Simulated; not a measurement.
**NiSb2: other elements on the same sites**

The structure type of NiSb2 is kept and its elements are changed: Ni → Mg. Wanted are volume, gap and formation energy of each.

Method: DFT r2SCAN, scalar-relativistic, plane waves, PAW.

1 further run of the same task is left out (set aside as unsound or not needed). Runs told in other sessions of the task aren't counted.

### 1 The starting structure

Symmetry: Pnnm, No. 58, orthorhombic system. Conventional cell: a = 5.204 Å, b = 6.306 Å, c = 3.864 Å, α = 90.00°, β = 90.00°, γ = 90.00°. Ni (site symmetry 2/m) is surrounded by 6 Sb at 2.54 to 2.58 Å. Around Sb (site symmetry m) lie 3 Ni at 2.54 to 2.58 Å and 1 Sb at 2.89 Å.

Structure file:

```cif
data_structure
_symmetry_space_group_name_H-M 'P 1'
_symmetry_Int_Tables_number 1
_cell_length_a 5.2042
_cell_length_b 6.3055
_cell_length_c 3.8638
_cell_angle_alpha 90.000
_cell_angle_beta 90.000
_cell_angle_gamma 90.000
_cell_volume 126.79
loop_
_atom_site_label
_atom_site_type_symbol
_atom_site_fract_x
_atom_site_fract_y
_atom_site_fract_z
_atom_site_occupancy
Ni1 Ni 0.00000 0.00000 0.00000 1
Ni2 Ni 0.50000 0.50000 0.50000 1
Sb1 Sb 0.21935 0.35994 0.00000 1
Sb2 Sb 0.78065 0.64006 0.00000 1
Sb3 Sb 0.71935 0.14006 0.50000 1
Sb4 Sb 0.28065 0.85994 0.50000 1
```

It is the result of an earlier relaxation at this level (volume 21.13 Å³/atom; gap on the mesh: none (metal)).

### 2 Swap Ni → Mg

The start of MgSb2: fractional positions of relaxed NiSb2, cell scaled by 1.028, a guess from tabulated radii.

### 3 Quick check of gap, pressure and forces (MgSb2)

input.yaml

```yaml
crystal:
  lattice:
    - [5.3521086574, 0.0, 0.0]
    - [0.0, 6.484679401, 0.0]
    - [0.0, 0.0, 3.9735351023]
  atoms:
    - { symbol: Mg, position: [0.0, 0.0, 0.0] }
    - { symbol: Mg, position: [0.5, 0.5, 0.5] }
    - { symbol: Sb, position: [0.2193483887, 0.3599388169, 0.0] }
    - { symbol: Sb, position: [0.7806516113, 0.6400611831, 0.0] }
    - { symbol: Sb, position: [0.7193483887, 0.1400611831, 0.5] }
    - { symbol: Sb, position: [0.2806516113, 0.8599388169, 0.5] }
basis:
  ecutwfc: 500
kpoints:
  mp_grid: { grid: [4, 4, 4] }
hamiltonian:
  xc: r2scan
scf:
  occupations: { method: gaussian, width: 0.1 }
output:
  forces: true
  stress: true
  eigenvalues: true
```

On the command line:

```bash
dft run input.yaml --threads 1 --pin off --max-ram 2560MiB --backend cpu --events-out ev --progress --plain --runs-dir out
```

The log of the run, cut to the lines that bear on the results:

```text
[...]
SCF converged after 7 iterations
Free energy (F): -29846.951985 eV
[...]
E sigma→0 (E₀):  -29846.942455 eV
Entropy (-TS):   -0.019061 eV (-3.177 meV/atom)
Fermi energy:    10.535951 eV
[...]
--- Forces (eV/Å), atoms counted from 1 ---
  atom   1  Mg     0.00000000     0.00000000     0.00000000
  atom   2  Mg     0.00000000     0.00000000     0.00000000
  atom   3  Sb    -1.09556489     0.33520693     0.00000000
  atom   4  Sb     1.09556489    -0.33520693     0.00000000
  atom   5  Sb    -1.09556489    -0.33520693     0.00000000
  atom   6  Sb     1.09556489     0.33520693     0.00000000
[...]
--- Stress (GPa, compression-positive) ---
       12.273989       0.000000       0.000000
        0.000000      20.451328       0.000000
        0.000000       0.000000      17.661101
  P = ⅓ Tr σ = 16.7955 GPa (167.955 kbar)
--- Band table (eV; the first three rows and the last of 27) ---
[...]
```

It took 7.6 s on 1 thread of AMD EPYC 9R45 (Zen 5), shared host; peak memory 0.75 GiB.

The probe gives pressure 16.8 GPa, largest force 1.15 eV/Å, gap on this mesh none (metal). Stress or forces are large, so a loose relaxation on a coarse mesh comes first.

[end of part 1 of 3]
